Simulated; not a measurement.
**Zr: response to strain**

Zr is deformed so: equal xx and yy strain of +3 %. What stress and forces result, by LAPW, PAW and all-electron datasets made for the crystal?

Computed with an electronic-structure code (DFT PBE, scalar-relativistic, unless a step's input says otherwise).

## Step 1: The structure to begin with

Symmetry: P6_3/mmc, No. 194, hexagonal system. Conventional cell: a = 3.232 Å, b = 3.232 Å, c = 5.147 Å, α = 90.00°, β = 90.00°, γ = 120.00°. Zr (site symmetry -6m2) is surrounded by 12 Zr at 3.18 to 3.23 Å.

Structure file:

```cif
data_structure
_symmetry_space_group_name_H-M 'P6_3/mmc'
_symmetry_Int_Tables_number 194
_cell_length_a 3.2320
_cell_length_b 3.2320
_cell_length_c 5.1470
_cell_angle_alpha 90.000
_cell_angle_beta 90.000
_cell_angle_gamma 120.000
_cell_volume 46.56
loop_
_atom_site_label
_atom_site_type_symbol
_atom_site_symmetry_multiplicity
_atom_site_Wyckoff_symbol
_atom_site_fract_x
_atom_site_fract_y
_atom_site_fract_z
_atom_site_occupancy
Zr1 Zr 2 c 0.33333 0.66667 0.25000 1
```

The file gives the conventional cell by its symmetry; the runs use the cell typed in the input.

Atoms are numbered in the order of the input: Zr1, Zr2.

## Step 2: The deformed structure

Space group P6_3/mmc before, P6_3/mmc after.

## Step 3: LAPW, all electrons

input.yaml

```yaml
crystal:
  lattice:
    - [3.3289581692, 0.0, 0.0]
    - [-1.6644790845, 2.8829623426, 0.0]
    - [0.0, 0.0, 5.147]
  atoms:
    - { symbol: Zr, position: [0.3333333333, 0.6666666667, 0.25] }
    - { symbol: Zr, position: [0.6666666667, 0.3333333333, 0.75] }
kpoints:
  mp_grid: { grid: [13, 13, 7] }
  band_path:
    path:
      - [0.0, 0.0, 0.0]
      - [0.5, 0.0, 0.0]
      - [0.3333333333, 0.3333333333, 0.0]
      - [0.0, 0.0, 0.0]
      - [0.0, 0.0, 0.5]
      - [0.5, 0.0, 0.5]
      - [0.3333333333, 0.3333333333, 0.5]
      - [0.0, 0.0, 0.5]
      - [0.5, 0.0, 0.5]
    npoints: 5
scf:
  occupations: { method: fermi_dirac, width: 0.08 }
hamiltonian:
  xc: pbe
  pseudopotentials: { kind: all_electron, lapw: { basis_error: 0.001 } }
output:
  forces: true
  stress: true
  eigenvalues: true
```

Started as:

```sh
$ dft run input.yaml --threads 1 --pin off --max-ram 3072MiB --backend cpu --events-out ev --progress --plain --runs-dir out
```

The log of the run, cut to the lines that bear on the results:

```text
LAPW: plane waves up to 6.676 Å⁻¹, error target 1.0e-3 eV per atom; small_component_spin mean_spin; Zr in spheres of 1.606 Å, 22 of its electrons in bands, Dirac shells []
[...]
Pseudopotentials: kind: all_electron
Pseudopotential: Zr, LAPW, valence charge 22, Koelling and Harmon's equation, gaussian nucleus
Functional definition: PBE
[...]
Crystal: 2 atoms, lattice volume = 49.397 Å³
Basis set: ecut = 169.82313365382623 eV, 263 PW (Γ), exchange–correlation at level 2
Bands: 27, of which v1, the nominal top of the filled ones, is band 22 counted from 1 (21 counted from 0)
Symmetry: 24 space group operations
Space group: P63/mmc (ITA 194), of the structure as read, at distance tolerance 3.7e-5 Å
k-points: 84 of 1183
[...]
SCF iter   1: F=—  HF=-195854.380894 eV  |F-HF|=—  |Δ(HF+E_count)|=         —  Δρ=1.90e-2  dr2=1.74e-1  ethr=3.92e-4  ⟨swp⟩=2.7  Hψ=15009  notcnv=0
[...]
the basis was enlarged: its passes take 302.4 KiB over the memory plan, 1 of 1 planned eigensolver slots
[...]
SCF iter   8: F=-195854.196625 eV  HF=-195854.196625 eV  |F-HF|=6.17e-9  |Δ(HF+E_count)|=   4.35e-8  Δρ=8.22e-6  dr2=3.89e-8  ethr=9.71e-10  ⟨swp⟩=2.2  Hψ=7098  notcnv=0
[...]
NSCF: frozen V_eff on 41 k-points
SCF converged after 8 iterations
Free energy (F): -195854.196625 eV
[...]
E sigma→0 (E₀):  -195854.173431 eV
Entropy (-TS):   -0.046388 eV (-23.194 meV/atom)
Fermi energy:    14.737732 eV
[...]
--- Forces (eV/Å), atoms counted from 1 ---
  atom   1  Zr     0.00000000     0.00000000     0.00000000
  atom   2  Zr    -0.00000000     0.00000000     0.00000000
[...]
--- Stress (GPa, compression-positive) ---
       -5.376766       0.000000       0.000000
        0.000000      -5.376766       0.000000
        0.000000       0.000000      -2.645080
  P = ⅓ Tr σ = -4.4662 GPa (-44.662 kbar)
--- Band table (eV; the first three rows and the last of 84) ---
[...]
```

Run time: 17 s. Hardware: 1 thread of Arm Neoverse V2, shared host; peak memory 0.35 GiB.

This run gives: pressure -4.47 GPa; no gap.

## Step 4: PAW on the default files

input.yaml

```yaml
crystal:
  lattice:
    - [3.3289581692, 0.0, 0.0]
    - [-1.6644790845, 2.8829623426, 0.0]
    - [0.0, 0.0, 5.147]
  atoms:
    - { symbol: Zr, position: [0.3333333333, 0.6666666667, 0.25] }
    - { symbol: Zr, position: [0.6666666667, 0.3333333333, 0.75] }
kpoints:
  mp_grid: { grid: [13, 13, 7] }
scf:
  occupations: { method: fermi_dirac, width: 0.08 }
hamiltonian:
  xc: pbe
  pseudopotentials: { kind: paw }
output:
  forces: true
  stress: true
  eigenvalues: true
  efg: { contact_densities: true }
  write_density: true
  write_potential: true
  elf: true
  volumetric_format: npy
```

Started as:

```sh
$ dft run input.yaml --threads 1 --pin off --max-ram 3072MiB --backend cpu --events-out ev --progress --plain --runs-dir out
```

The log of the run, cut to the lines that bear on the results:

```text
Zr: output.efg is read without spin–orbit coupling, which moves field gradients at and beside such atoms by some per cent and up to a factor of two; PAW files take it under magnetization.noncollinear and magnetization.spin_orbit
[...]
Pseudopotentials: kind: paw
Pseudopotential: Zr, paw, valence charge 12, recommended cutoff 420 eV (normal)
[... 1 set-up line as earlier in the session ...]
[...]
Crystal: 2 atoms, lattice volume = 49.397 Å³
Basis set: ecut = 420 eV, 965 PW (Γ), exchange–correlation on 48×48×72 points (8 copies of the dense FFT grid, shifted against one another)
Bands: 16, of which v1, the nominal top of the filled ones, is band 12 counted from 1 (11 counted from 0)
[... 2 set-up lines as earlier in the session ...]
k-points: 84 of 1183
[...]
  atom   1  Zr     0.00000000    -0.00000000     0.00000000
  atom   2  Zr    -0.00000000     0.00000000     0.00000000
[...]
--- Stress (GPa, compression-positive) ---
       -5.394178       0.000000       0.000000
        0.000000      -5.394178       0.000000
        0.000000       0.000000      -2.662663
  P = ⅓ Tr σ = -4.4837 GPa (-44.837 kbar)
--- PAW observables at the nuclei: V_zz in 10²¹ V/m², potentials from the cell's mean, atoms counted from 1 ---
  atom   1  Zr V_zz =    +4.862503   η = 0.0000   by run symmetry: allowed
            electrostatic potential = -5926.977786 V   contact ρ = 490535.901007 e/Å³
  atom   2  Zr V_zz =    +4.862503   η = 0.0000   by run symmetry: allowed
            electrostatic potential = -5926.977786 V   contact ρ = 490535.901007 e/Å³
--- Band table (eV; the first three rows and the last of 84) ---
  k-point 0: bands = ["-35.8828", "-35.7478", "-14.3366", "-13.6193", "-13.6193", "-13.4814", "-13.4814", "-13.4549", "7.5367", "10.2170", "13.8696", "13.8696", "14.2714", "14.2890", "14.5703", "14.5703"]
[...]
```

It took 4.7 s on 1 thread of Arm Neoverse V2, shared host; peak memory 0.38 GiB.

Read from it: pressure -4.48 GPa; no gap; Vzz Zr1 4.86 (η = 0.00) (10²¹ V/m²).

Density in a lattice plane of the grid's cell (edges 3.33 and 5.15 Å, at 0.333 of the third edge), which holds Zr.

Ten even steps from ' ' (0.14 e/Å³) to '@' (3.98 e/Å³):
```
                    ....        
                ..::--==--::    
              ..==**%%%%##++::  
            ..--##@@@@@@@@%%==..
            ..==%%@@%%%%@@@@++::
            ..--##@@@@@@@@%%==..
              ..==**%%%%##++::  
                ..::--==--::    
                    ....        
                                
                                
                                
                                
    ....                        
    ......                      
    ....                        
                                
                                
                                
                                
```
Columns run along the first of these edges and rows up along the second, over one cell in 16 and 20 even steps from the bottom left corner. Atoms in the plane (fractional): Zr at (0.67, 0.75).

ELF in the same plane.

Ten even steps from '0' (0.14) to '9' (0.79):
```
1344320002332100
0244200147887520
0023101589999962
0012003798547994
0011004896104995
0012003798547994
0023101589999962
0244200147887520
1344320002332100
2233321111111111
1100111234444432
0000001246777531
0011000146887520
0133210136887410
0244310136887410
0133210136887410
0011000146887520
0000001246777531
1100111234444432
2233321111111111
```
Columns run along the first of these edges and rows up along the second, over one cell in 16 and 20 even steps from the bottom left corner. Atoms in the plane (fractional): Zr at (0.67, 0.75).

Both are smooth fields of the valence electrons: close to the nuclei they are not physical.

Maxima of ELF outside the ion cores: 0.73 between the atoms, 2.3 Å from Zr.

## Step 5: Datasets made for this crystal

Changes to input.yaml since step 4:

```diff
@@ -14,3 +14,3 @@
   xc: pbe
-  pseudopotentials: { kind: paw }
+  pseudopotentials: { kind: all_electron, datasets: crystal }
 output:
@@ -20,5 +20 @@
   efg: { contact_densities: true }
-  write_density: true
-  write_potential: true
-  elf: true
-  volumetric_format: npy
```

Started as:

```sh
$ dft run input.yaml --threads 1 --pin off --max-ram 3072MiB --backend cpu --events-out ev --progress --plain --runs-dir out
```

The log of the run, cut to the lines that bear on the results:

```text
[...]
band count auto-derived: 21 (N_el = 24.0; filled up to band 12; 16 by the electrons, moments and atoms)
Zr: output.efg is read without spin–orbit coupling, which moves field gradients at and beside such atoms by some per cent and up to a factor of two; PAW files take it under magnetization.noncollinear and magnetization.spin_orbit
[...]
[... 1 set-up line as earlier in the session ...]
Pseudopotential: Zr, paw, valence charge 12, recommended cutoff 220 eV (normal), Koelling and Harmon's equation, gaussian nucleus
[... 1 set-up line as earlier in the session ...]
[...]
Crystal: 2 atoms, lattice volume = 49.397 Å³
Basis set: ecut = 220 eV, 367 PW (Γ), exchange–correlation on 36×36×50 points (8 copies of the dense FFT grid, shifted against one another)
Bands: 21, of which v1, the nominal top of the filled ones, is band 12 counted from 1 (11 counted from 0)
[... 1 set-up line as earlier in the session ...]
[...]
  atom   1  Zr     0.00000000    -0.00000000     0.00000000
  atom   2  Zr     0.00000000     0.00000000     0.00000000
[...]
--- Stress (GPa, compression-positive) ---
       -5.377400       0.000000       0.000000
       -0.000000      -5.377400       0.000000
        0.000000       0.000000      -2.645421
  P = ⅓ Tr σ = -4.4667 GPa (-44.667 kbar)
--- PAW observables at the nuclei: V_zz in 10²¹ V/m², potentials from the cell's mean, atoms counted from 1 ---
  atom   1  Zr V_zz =    +4.844114   η = 0.0000   by run symmetry: allowed
            electrostatic potential = -5926.985519 V   contact ρ = 490602.696139 e/Å³
  atom   2  Zr V_zz =    +4.844114   η = 0.0000   by run symmetry: allowed
            electrostatic potential = -5926.985519 V   contact ρ = 490602.696139 e/Å³
--- Band table (eV; the first three rows and the last of 84) ---
  k-point 0: bands = ["-34.2177", "-34.0828", "-12.6714", "-11.9549", "-11.9549", "-11.8171", "-11.8171", "-11.7896", "9.2017", "11.8825", "15.5344", "15.5344", "15.9359", "15.9543", "16.2352", "16.2352", "16.5677", "16.5677", "18.8617"]
[...]
```

Wall time 8.2 s (1 thread of Arm Neoverse V2, shared host); peak memory 0.39 GiB.

Result: pressure -4.47 GPa; no gap; Vzz Zr1 4.84 (η = 0.00) (10²¹ V/m²).

## Step 6: Side by side

Stress (GPa, compression positive):

| method | xx | yy | zz | yz | xz | xy |
| --- | --- | --- | --- | --- | --- | --- |
| LAPW | -5.38 | -5.38 | -2.65 | 0.00 | 0.00 | 0.00 |
| PAW | -5.39 | -5.39 | -2.66 | 0.00 | 0.00 | 0.00 |
| crystal datasets | -5.38 | -5.38 | -2.65 | 0.00 | 0.00 | 0.00 |

| method | pressure (GPa) | Vzz Zr1 (10²¹ V/m²) | SCF cycles, all passes |
| --- | --- | --- | --- |
| LAPW | -4.47 | – | 8 |
| PAW | -4.48 | 4.86 | 6 |
| crystal datasets | -4.47 | 4.84 | 7 |

## Step 7: Outcome

```
                                 quantity                                              value
                                 pressure  LAPW -4.47, PAW -4.48, crystal datasets -4.47 GPa
largest shear or deviatoric stress (LAPW)                                           1.82 GPa
```

**Reading.** The largest part of the stress beyond the pressure is 1.82 GPa in size, in the zz component; the atoms are carried along and not relaxed. No run of the undeformed cell stands beside it, so the pressure holds what the given cell had before the change. PAW: stress within 0.02 GPa of LAPW. Crystal datasets: stress within 0.01 GPa of LAPW.
